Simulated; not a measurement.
**C4H10BF: a spread of methods and bases**

How do the results and run time of C4H10BF respond when the settings are drawn wide?

Method: the settings change from run to run; program: unnamed code, Gaussian basis.

## 1. The molecule

The geometry comes from an earlier relaxation with PBE0-D4 in a triple-zeta def2 set; it is a stationary point, not always the lowest conformer.

SMILES `CCB(F)CC`, 16 atoms, charge 0, spin multiplicity 1.

Atoms are counted from 1 here; the program's logs count them from 0.

Bond lengths: C1–C2 1.524 Å, C1–H7 1.093 Å, C1–H8 1.092 Å, C1–H9 1.092 Å, C2–B3 1.567 Å, C2–H10 1.097 Å, C2–H11 1.102 Å, B3–F4 1.337 Å, B3–C5 1.567 Å, C5–C6 1.524 Å, C5–H12 1.097 Å, C5–H13 1.102 Å, C6–H14 1.092 Å, C6–H15 1.093 Å, C6–H16 1.092 Å. Angles: C2–C1–H7 111.3°, C2–C1–H8 111.2°, C2–C1–H9 111.8°, H7–C1–H8 107.0°, H7–C1–H9 107.5°, H8–C1–H9 107.8°, C1–C2–B3 116.5°, C1–C2–H10 111.2°, C1–C2–H11 109.9°, B3–C2–H10 109.2°, B3–C2–H11 105.3°, H10–C2–H11 103.7°, C2–B3–F4 118.0°, C2–B3–C5 124.0°, F4–B3–C5 118.0°, B3–C5–C6 116.5°, B3–C5–H12 109.2°, B3–C5–H13 105.3° and more.

## 2. BHLYP/aug-pcseg-2

Set apart from the defaults: charge +1, multiplicity 2, D3(BJ) with three-body dispersion.

in.yaml

```yaml
crystal:
  periodic: [false, false, false]
  atoms:
    - {symbol: C, position_ang: [0.361976, -2.404596, -1.042845]}
    - {symbol: C, position_ang: [0.874825, -1.077428, -0.497916]}
    - {symbol: B, position_ang: [-0.204174, -0.081689, 0.048905]}
    - {symbol: F, position_ang: [-1.420263, -0.563878, 0.327291]}
    - {symbol: C, position_ang: [0.054600, 1.444755, 0.288873]}
    - {symbol: C, position_ang: [-0.942879, 2.171853, 1.182103]}
    - {symbol: H, position_ang: [-0.279198, -2.253624, -1.914756]}
    - {symbol: H, position_ang: [-0.233616, -2.934575, -0.296793]}
    - {symbol: H, position_ang: [1.180035, -3.062026, -1.345880]}
    - {symbol: H, position_ang: [1.501260, -0.560984, -1.235231]}
    - {symbol: H, position_ang: [1.559323, -1.257285, 0.346291]}
    - {symbol: H, position_ang: [1.082267, 1.585270, 0.645032]}
    - {symbol: H, position_ang: [0.061100, 1.899662, -0.714442]}
    - {symbol: H, position_ang: [-1.962690, 2.060523, 0.808226]}
    - {symbol: H, position_ang: [-0.929841, 1.771192, 2.198668]}
    - {symbol: H, position_ang: [-0.725529, 3.240431, 1.246772]}
basis:
  gaussian: {orbitals: aug-pcseg-2}
total_charge: 1
magnetization: {spin_polarized: true, initial_magnetization: 1}
hamiltonian: {xc: {name: BHLYP}, dispersion: d3bjatm}
```

Launch:

```bash
$ dft run in.yaml --threads 4 --pin off --events-out ev --progress --plain --max-ram 11315MiB
```

The log of the run:

```text
Functional definition: BHLYP
  name "BHLYP"
  cite "Becke, J. Chem. Phys. 98, 1372 (1993) doi:10.1063/1.464304"
  cite "Becke, Phys. Rev. A 38, 3098 (1988) doi:10.1103/PhysRevA.38.3098"
  cite "Lee, Yang & Parr, Phys. Rev. B 37, 785 (1988) doi:10.1103/PhysRevB.37.785"
  parameter a = 0.5
  exchange = (1 - a)*b88_x + a*exact_x
  correlation = lyp_c
2026 factors; their error is unknown
mean field evaluation 1: about -7681.2268 eV, gradient 5.7e1 eV
mean field evaluation 2: about -7685.1022 eV, gradient 5.0e1 eV
mean field evaluation 4: about -7694.9835 eV, gradient 2.8e0 eV
mean field evaluation 8: about -7695.0368 eV, gradient 1.8e-1 eV
mean field evaluation 16: about -7695.0582 eV, gradient 1.3e-3 eV
mean field -7695.05822939 eV, -282.7881740325 hartree, gradient 7.5e-5 eV, S^2 0.757891; 0 other end points of the search recorded, 0 dependent functions left out
reference -7695.05844061 eV, -282.7881817945 hartree; 24, 23 occupied and 482, 483 virtual orbitals, 2026 factors
Total energy: -7695.43258308 eV, -282.8019312767 hartree
```

Wall time 19 s (4 threads of Intel Xeon 6975P-C, shared host); peak memory 3.1 GiB.

⟨S²⟩ 0.758.

## 3. SVWN5/cc-pVTZ-DK

Edit in.yaml of step 2 so:

```diff
@@ -20,5 +20,3 @@
 basis:
-  gaussian: {orbitals: aug-pcseg-2}
-total_charge: 1
-magnetization: {spin_polarized: true, initial_magnetization: 1}
-hamiltonian: {xc: {name: BHLYP}, dispersion: d3bjatm}
+  gaussian: {orbitals: cc-pVTZ-DK}
+hamiltonian: {xc: {name: SVWN5}}
```

Same command.

The log of the run:

```text
Functional definition: SVWN5
  name "SVWN5"
  cite "Dirac, Proc. Camb. Phil. Soc. 26, 376 (1930) doi:10.1017/S0305004100016108"
  cite "Slater, Phys. Rev. 81, 385 (1951) doi:10.1103/PhysRev.81.385"
  cite "Vosko, Wilk & Nusair, Can. J. Phys. 58, 1200 (1980) doi:10.1139/p80-159"
  exchange = slater_x
  correlation = vwn5_c
1619 factors; their error is unknown
mean field evaluation 1: about -7625.2830 eV, gradient 9.9e1 eV
mean field evaluation 2: about -7592.2483 eV, gradient 1.4e2 eV
mean field evaluation 4: about -7647.5192 eV, gradient 7.8e0 eV
mean field evaluation 8: about -7647.6092 eV, gradient 2.4e-1 eV
mean field evaluation 16: about -7647.5664 eV, gradient 2.3e-4 eV
mean field -7647.56640543 eV, -281.0428816927 hartree, gradient 5.9e-5 eV, S^2 0.000000; 0 other end points of the search recorded, 0 dependent functions left out
reference -7647.56644919 eV, -281.0428833010 hartree; 24, 24 occupied and 296, 296 virtual orbitals, 1619 factors
Total energy: -7647.56644919 eV, -281.0428833010 hartree
Relativity: scalar
```

It took 1.3 s on 4 threads of Intel Xeon 6975P-C, shared host.

## 4. SVWN5/cc-pVTZ-DK

This run has atoms shaken by 0.03 Å.

in.yaml

```yaml
crystal:
  periodic: [false, false, false]
  atoms:
    - {symbol: C, position_ang: [0.362266, -2.413284, -1.035366]}
    - {symbol: C, position_ang: [0.917598, -1.077917, -0.505204]}
    - {symbol: B, position_ang: [-0.184990, -0.051664, 0.022798]}
    - {symbol: F, position_ang: [-1.392162, -0.547453, 0.287156]}
    - {symbol: C, position_ang: [0.076095, 1.422933, 0.313674]}
    - {symbol: C, position_ang: [-0.934284, 2.145745, 1.164746]}
    - {symbol: H, position_ang: [-0.314073, -2.264367, -1.856232]}
    - {symbol: H, position_ang: [-0.261543, -2.986369, -0.303625]}
    - {symbol: H, position_ang: [1.156905, -3.040561, -1.315799]}
    - {symbol: H, position_ang: [1.488712, -0.569122, -1.216631]}
    - {symbol: H, position_ang: [1.571279, -1.296521, 0.322973]}
    - {symbol: H, position_ang: [1.102132, 1.597331, 0.624542]}
    - {symbol: H, position_ang: [0.002388, 1.905491, -0.669331]}
    - {symbol: H, position_ang: [-1.981488, 2.046199, 0.808525]}
    - {symbol: H, position_ang: [-0.945622, 1.761235, 2.166515]}
    - {symbol: H, position_ang: [-0.786993, 3.289908, 1.233638]}
basis:
  gaussian: {orbitals: cc-pVTZ-DK}
hamiltonian: {xc: {name: SVWN5}}
output: {forces: true}
```

Same command.

The log of the run:

```text
Functional definition: SVWN5
  name "SVWN5"
  cite "Dirac, Proc. Camb. Phil. Soc. 26, 376 (1930) doi:10.1017/S0305004100016108"
  cite "Slater, Phys. Rev. 81, 385 (1951) doi:10.1103/PhysRev.81.385"
  cite "Vosko, Wilk & Nusair, Can. J. Phys. 58, 1200 (1980) doi:10.1139/p80-159"
  exchange = slater_x
  correlation = vwn5_c
1619 factors; their error is unknown
mean field evaluation 1: about -7624.6716 eV, gradient 1.0e2 eV
mean field evaluation 2: about -7591.4102 eV, gradient 1.4e2 eV
mean field evaluation 4: about -7647.1872 eV, gradient 8.9e0 eV
mean field evaluation 8: about -7647.3017 eV, gradient 2.9e-1 eV
mean field evaluation 16: about -7647.2591 eV, gradient 5.3e-4 eV
mean field -7647.25913628 eV, -281.0315897597 hartree, gradient 2.9e-5 eV, S^2 0.000000; 0 other end points of the search recorded, 0 dependent functions left out
the calculation of the forces begins
reference -7647.25917990 eV, -281.0315913629 hartree; 24, 24 occupied and 296, 296 virtual orbitals, 1619 factors
Total energy: -7647.25917990 eV, -281.0315913629 hartree
Relativity: scalar
Atom 0 at     0.362266    -2.413284    -1.035366 Å, force    -0.925974     1.080871     1.484025 eV/Å
Atom 1 at     0.917598    -1.077917    -0.505204 Å, force    -2.942784    -0.815757     0.898417 eV/Å
Atom 2 at    -0.184990    -0.051664     0.022798 Å, force     0.638699    -1.352695     0.146037 eV/Å
Atom 3 at    -1.392162    -0.547453     0.287156 Å, force    -0.128437     0.046959    -0.103147 eV/Å
Atom 4 at     0.076095     1.422933     0.313674 Å, force    -0.761138     0.734684    -0.211898 eV/Å
Atom 5 at    -0.934284     2.145745     1.164746 Å, force    -0.466576     1.684729    -0.207385 eV/Å
Atom 6 at    -0.314073    -2.264367    -1.856232 Å, force    -0.348376     0.161535    -0.887597 eV/Å
Atom 7 at    -0.261543    -2.986369    -0.303625 Å, force     0.440927     0.503041    -0.017280 eV/Å
Atom 8 at     1.156905    -3.040561    -1.315799 Å, force     1.226936    -1.137660    -0.675108 eV/Å
Atom 9 at     1.488712    -0.569122    -1.216631 Å, force     1.341870     0.838344    -1.517052 eV/Å
Atom 10 at     1.571279    -1.296521     0.322973 Å, force     0.651513     0.019750     0.752616 eV/Å
Atom 11 at     1.102132     1.597331     0.624542 Å, force     0.503830     0.075889     0.181834 eV/Å
Atom 12 at     0.002388     1.905491    -0.669331 Å, force     0.293074     0.053839    -0.581518 eV/Å
Atom 13 at    -1.981488     2.046199     0.808525 Å, force     0.339234    -0.217710    -0.130961 eV/Å
Atom 14 at    -0.945622     1.761235     2.166515 Å, force     0.027314    -0.224069     0.961375 eV/Å
Atom 15 at    -0.786993     3.289908     1.233638 Å, force     0.109889    -1.451751    -0.092360 eV/Å
Dipole moment:     0.215418     0.132349    -0.058550 e Å
```

Run time: 1.9 s. Hardware: 4 threads of Intel Xeon 6975P-C, shared host.

Largest force 3.183 eV/Å, dipole 1.25 D.

## 5. wB97M-V/def2-TZVPP

in.yaml

```yaml
crystal:
  periodic: [false, false, false]
  atoms:
    - {symbol: C, position_ang: [0.361976, -2.404596, -1.042845]}
    - {symbol: C, position_ang: [0.874825, -1.077428, -0.497916]}
    - {symbol: B, position_ang: [-0.204174, -0.081689, 0.048905]}
    - {symbol: F, position_ang: [-1.420263, -0.563878, 0.327291]}
    - {symbol: C, position_ang: [0.054600, 1.444755, 0.288873]}
    - {symbol: C, position_ang: [-0.942879, 2.171853, 1.182103]}
    - {symbol: H, position_ang: [-0.279198, -2.253624, -1.914756]}
    - {symbol: H, position_ang: [-0.233616, -2.934575, -0.296793]}
    - {symbol: H, position_ang: [1.180035, -3.062026, -1.345880]}
    - {symbol: H, position_ang: [1.501260, -0.560984, -1.235231]}
    - {symbol: H, position_ang: [1.559323, -1.257285, 0.346291]}
    - {symbol: H, position_ang: [1.082267, 1.585270, 0.645032]}
    - {symbol: H, position_ang: [0.061100, 1.899662, -0.714442]}
    - {symbol: H, position_ang: [-1.962690, 2.060523, 0.808226]}
    - {symbol: H, position_ang: [-0.929841, 1.771192, 2.198668]}
    - {symbol: H, position_ang: [-0.725529, 3.240431, 1.246772]}
basis:
  gaussian: {orbitals: def2-TZVPP}
hamiltonian: {xc: {name: wB97M-V}}
output: {forces: true}
```

Launched as before.

The log of the run:

```text
Functional definition: wB97M-V
  name "wB97M-V"
  cite "Mardirossian & Head-Gordon, J. Chem. Phys. 144, 214110 (2016) doi:10.1063/1.4952647"
  cite "Becke, J. Chem. Phys. 107, 8554 (1997) doi:10.1063/1.475007"
  cite "Vydrov & Van Voorhis, J. Chem. Phys. 133, 244103 (2010) doi:10.1063/1.3521275"
  # Of w^i u^j: cxij and so on, Table III.
  parameter omega = 0.3/bohr
  parameter cx = 0.15
  parameter cx01 = 1.007
  parameter cx10 = 0.259
  parameter css00 = 0.443
  parameter css04 = -1.437
  parameter css10 = -4.535
  parameter css20 = -3.390
  parameter css43 = 4.278
  parameter cos00 = 1.000
  parameter cos10 = 1.358
  parameter cos20 = 2.924
  parameter cos21 = -8.812
  parameter cos60 = -1.390
  parameter cos61 = 9.142
  parameter b = 6.0
  parameter c = 0.01
  gx(w, u) = 1 - cx + cx01*u + cx10*w
  gss(w, u) = css00 + css04*u^4 + css10*w + css20*w^2 + css43*w^4*u^3
  gos(w, u) = cos00 + cos10*w + (cos20 + cos21*u)*w^2 + (cos60 + cos61*u)*w^6
  exchange = spin_sum(e_x_unif_sr(omega)*gx(b97_w, b97_u_x)) + cx*exact_x_sr(omega) + exact_x_lr(omega)
  correlation = spin_sum(e_c_pw_mod_same_spin*gss(b97_w, b97_u_same))
      + integral(e_c_pw_mod_opposite_spin*gos(b97_w_opposite, b97_u_opposite)) + vv10(b, c)
1635 factors; their error is unknown
439 factors; integrals over basis functions are off by at most 9.4e-6 eV
mean field evaluation 1: about -7698.4753 eV, gradient 6.0e1 eV
mean field evaluation 2: about -7701.9266 eV, gradient 4.6e1 eV
mean field evaluation 4: about -7706.0312 eV, gradient 2.6e0 eV
mean field evaluation 8: about -7706.0559 eV, gradient 5.9e-2 eV
mean field evaluation 16: about -7706.0290 eV, gradient 7.1e-5 eV
mean field -7706.02897854 eV, -283.1913416275 hartree, gradient 7.2e-5 eV, S^2 0.000000; 0 other end points of the search recorded, 0 dependent functions left out
the calculation of the forces begins
reference -7706.02903669 eV, -283.1913437644 hartree; 24, 24 occupied and 302, 302 virtual orbitals, 1635 factors
Total energy: -7706.02903669 eV, -283.1913437644 hartree
Atom 0 at     0.361976    -2.404596    -1.042845 Å, force    -0.079101    -0.186887    -0.078554 eV/Å
Atom 1 at     0.874825    -1.077428    -0.497916 Å, force     0.162259     0.124528     0.055134 eV/Å
Atom 2 at    -0.204174    -0.081689     0.048905 Å, force     0.186447     0.073100    -0.043117 eV/Å
Atom 3 at    -1.420263    -0.563878     0.327291 Å, force    -0.193068    -0.076970     0.044460 eV/Å
Atom 4 at     0.054600     1.444755     0.288873 Å, force     0.164998     0.008412    -0.130036 eV/Å
Atom 5 at    -0.942879     2.171853     1.182103 Å, force    -0.143618     0.098857     0.128953 eV/Å
Atom 6 at    -0.279198    -2.253624    -1.914756 Å, force     0.044070    -0.010289     0.062710 eV/Å
Atom 7 at    -0.233616    -2.934575    -0.296793 Å, force     0.043153     0.040036    -0.051765 eV/Å
Atom 8 at     1.180035    -3.062026    -1.345880 Å, force    -0.066321     0.050952     0.024454 eV/Å
Atom 9 at     1.501260    -0.560984    -1.235231 Å, force    -0.048601    -0.031414     0.045970 eV/Å
Atom 10 at     1.559323    -1.257285     0.346291 Å, force    -0.050494     0.012641    -0.054383 eV/Å
Atom 11 at     1.082267     1.585270     0.645032 Å, force    -0.069436    -0.016474    -0.019050 eV/Å
Atom 12 at     0.061100     1.899662    -0.714442 Å, force    -0.003220    -0.034260     0.066859 eV/Å
Atom 13 at    -1.962690     2.060523     0.808226 Å, force     0.074102     0.006006     0.024941 eV/Å
Atom 14 at    -0.929841     1.771192     2.198668 Å, force    -0.001996     0.026830    -0.072220 eV/Å
Atom 15 at    -0.725529     3.240431     1.246772 Å, force    -0.019173    -0.085070    -0.004354 eV/Å
Dipole moment:     0.246736     0.097929    -0.056563 e Å
```

Wall time 7.5 s (4 threads of Intel Xeon 6975P-C, shared host); peak memory 1.4 GiB.

Largest force 0.218 eV/Å, dipole 1.30 D.

## 6. B97M-V/x2c-TZVPPall

Options: a grid of angular degree 23, finite nuclei.

Edit in.yaml of step 5 so:

```diff
@@ -20,4 +20,3 @@
 basis:
-  gaussian: {orbitals: def2-TZVPP}
-hamiltonian: {xc: {name: wB97M-V}}
-output: {forces: true}
+  gaussian: {orbitals: x2c-TZVPPall, final_grid: {core_spheres: 8, valence_spheres: 7, degree: 23}, nuclear_model: gaussian}
+hamiltonian: {xc: {name: B97M-V}}
```

Launched as before.

The log of the run:

```text
Functional definition: B97M-V
  name "B97M-V"
  cite "Mardirossian & Head-Gordon, J. Chem. Phys. 142, 074111 (2015) doi:10.1063/1.4907719"
  cite "Becke, J. Chem. Phys. 107, 8554 (1997) doi:10.1063/1.475007"
  cite "Vydrov & Van Voorhis, J. Chem. Phys. 133, 244103 (2010) doi:10.1063/1.3521275"
  # Of w^i u^j: cxij and so on, Table III.
  parameter cx00 = 1.000
  parameter cx01 = 1.308
  parameter cx02 = 1.901
  parameter cx10 = 0.416
  parameter cx11 = 3.070
  parameter css00 = 1.000
  parameter css02 = -1.855
  parameter css10 = -5.668
  parameter css32 = -20.497
  parameter css42 = -20.364
  parameter cos00 = 1.000
  parameter cos01 = 1.573
  parameter cos03 = -6.298
  parameter cos10 = 2.535
  parameter cos32 = -6.427
  parameter b = 6.0
  parameter c = 0.01
  gx(w, u) = cx00 + cx01*u + cx02*u^2 + (cx10 + cx11*u)*w
  gss(w, u) = css00 + css02*u^2 + css10*w + (css32*w^3 + css42*w^4)*u^2
  gos(w, u) = cos00 + cos01*u + cos03*u^3 + cos10*w + cos32*w^3*u^2
  exchange = spin_sum(e_x_unif_s*gx(b97_w, b97_u_x))
  correlation = spin_sum(e_c_pw_mod_same_spin*gss(b97_w, b97_u_same))
      + integral(e_c_pw_mod_opposite_spin*gos(b97_w_opposite, b97_u_opposite)) + vv10(b, c)
1636 factors; their error is unknown
mean field evaluation 1: about -7697.7139 eV, gradient 8.2e1 eV
mean field evaluation 2: about -7685.1629 eV, gradient 1.0e2 eV
mean field evaluation 4: about -7713.4008 eV, gradient 2.1e0 eV
mean field evaluation 8: about -7713.4210 eV, gradient 8.2e-2 eV
mean field evaluation 16: about -7713.3740 eV, gradient 3.5e-4 eV
mean field -7713.37401561 eV, -283.4612667611 hartree, gradient 4.7e-5 eV, S^2 0.000000; 0 other end points of the search recorded, 0 dependent functions left out
reference -7713.37406777 eV, -283.4612686777 hartree; 24, 24 occupied and 302, 302 virtual orbitals, 1636 factors
Total energy: -7713.37406777 eV, -283.4612686777 hartree
Relativity: scalar
```

Run time: 3.1 s. Hardware: 4 threads of Intel Xeon 6975P-C, shared host.

## 7. B97/x2c-TZVPPall

Options: atoms shaken by 0.08 Å, a grid of angular degree 47, the search for lower states set to light.

in.yaml

```yaml
crystal:
  periodic: [false, false, false]
  atoms:
    - {symbol: C, position_ang: [0.433450, -2.404455, -0.922776]}
    - {symbol: C, position_ang: [0.829874, -1.115461, -0.396443]}
    - {symbol: B, position_ang: [-0.112647, -0.087515, 0.250270]}
    - {symbol: F, position_ang: [-1.322243, -0.609586, 0.250102]}
    - {symbol: C, position_ang: [0.085304, 1.502251, 0.380833]}
    - {symbol: C, position_ang: [-0.959453, 2.223089, 1.178905]}
    - {symbol: H, position_ang: [-0.235881, -2.183678, -1.977497]}
    - {symbol: H, position_ang: [-0.254388, -3.071400, -0.020037]}
    - {symbol: H, position_ang: [1.152477, -3.071946, -1.414316]}
    - {symbol: H, position_ang: [1.412803, -0.501323, -1.234308]}
    - {symbol: H, position_ang: [1.501724, -1.166366, 0.306215]}
    - {symbol: H, position_ang: [1.120086, 1.574345, 0.432736]}
    - {symbol: H, position_ang: [0.209767, 1.875952, -0.707025]}
    - {symbol: H, position_ang: [-1.897373, 2.125217, 0.885791]}
    - {symbol: H, position_ang: [-0.846318, 1.749443, 2.322967]}
    - {symbol: H, position_ang: [-0.764771, 3.122123, 1.203573]}
basis:
  gaussian: {orbitals: x2c-TZVPPall, final_grid: {core_spheres: 20, valence_spheres: 16, degree: 47}}
hamiltonian: {xc: {name: B97}}
scf: {lower_state_search: light}
output: {forces: true}
```

Launched as before.

The log of the run:

```text
Functional definition: B97
  name "B97"
  cite "Becke, J. Chem. Phys. 107, 8554 (1997) doi:10.1063/1.475007"
  parameter cx = 0.1943
  parameter cx0 = 0.8094
  parameter cx1 = 0.5073
  parameter cx2 = 0.7481
  parameter css0 = 0.1737
  parameter css1 = 2.3487
  parameter css2 = -2.4868
  parameter cos0 = 0.9454
  parameter cos1 = 0.7471
  parameter cos2 = -4.5961
  exchange = spin_sum(e_x_unif_s*poly(b97_u_x, cx0, cx1, cx2)) + cx*exact_x
  correlation = spin_sum(e_c_pw_same_spin*poly(b97_u_same, css0, css1, css2))
      + integral(e_c_pw_opposite_spin*poly(b97_u_opposite, cos0, cos1, cos2))
1636 factors; their error is unknown
mean field evaluation 1: about -7691.0011 eV, gradient 8.6e1 eV
mean field evaluation 2: about -7680.4962 eV, gradient 1.0e2 eV
mean field evaluation 4: about -7707.5092 eV, gradient 4.7e0 eV
mean field evaluation 8: about -7707.5485 eV, gradient 1.2e-1 eV
mean field evaluation 16: about -7707.5323 eV, gradient 7.7e-4 eV
mean field -7707.53230504 eV, -283.2465878572 hartree, gradient 4.7e-5 eV, S^2 0.000000; 0 other end points of the search recorded, 0 dependent functions left out
the calculation of the forces begins
reference -7707.53233635 eV, -283.2465890077 hartree; 24, 24 occupied and 302, 302 virtual orbitals, 1636 factors
Total energy: -7707.53233635 eV, -283.2465890077 hartree
Relativity: scalar
Atom 0 at     0.433450    -2.404455    -0.922776 Å, force    -4.781559    -2.801023    -1.652599 eV/Å
Atom 1 at     0.829874    -1.115461    -0.396443 Å, force     0.498313     3.306831    -4.241065 eV/Å
Atom 2 at    -0.112647    -0.087515     0.250270 Å, force    -1.092778     0.781651    -2.609741 eV/Å
Atom 3 at    -1.322243    -0.609586     0.250102 Å, force    -2.030490     0.225381     1.236495 eV/Å
Atom 4 at     0.085304     1.502251     0.380833 Å, force    -1.027256    -2.222046    -3.047914 eV/Å
Atom 5 at    -0.959453     2.223089     1.178905 Å, force     3.402184    -8.668273     4.489718 eV/Å
Atom 6 at    -0.235881    -2.183678    -1.977497 Å, force     0.917875    -0.757583     3.117070 eV/Å
Atom 7 at    -0.254388    -3.071400    -0.020037 Å, force     1.890044     1.801000    -3.079159 eV/Å
Atom 8 at     1.152477    -3.071946    -1.414316 Å, force     0.491816     0.196575     0.944337 eV/Å
Atom 9 at     1.412803    -0.501323    -1.234308 Å, force    -0.929049    -1.021718     1.425324 eV/Å
Atom 10 at     1.501724    -1.166366     0.306215 Å, force     4.630040    -0.906696     3.971528 eV/Å
Atom 11 at     1.120086     1.574345     0.432736 Å, force     2.264016     1.008834     2.142194 eV/Å
Atom 12 at     0.209767     1.875952    -0.707025 Å, force    -1.349001    -0.616097     0.748024 eV/Å
Atom 13 at    -1.897373     2.125217     0.885791 Å, force    -4.196311    -1.116461    -1.545138 eV/Å
Atom 14 at    -0.846318     1.749443     2.322967 Å, force    -0.660006     1.503633    -2.646853 eV/Å
Atom 15 at    -0.764771     3.122123     1.203573 Å, force     1.972161     9.285993     0.747780 eV/Å
Dipole moment:     0.278177     0.214417     0.029568 e Å
```

Run time: 6 s. Hardware: 4 threads of Intel Xeon 6975P-C, shared host; peak memory 1.1 GiB.

Largest force 10.338 eV/Å, dipole 1.69 D.

(Continued in part 2 of 2.)
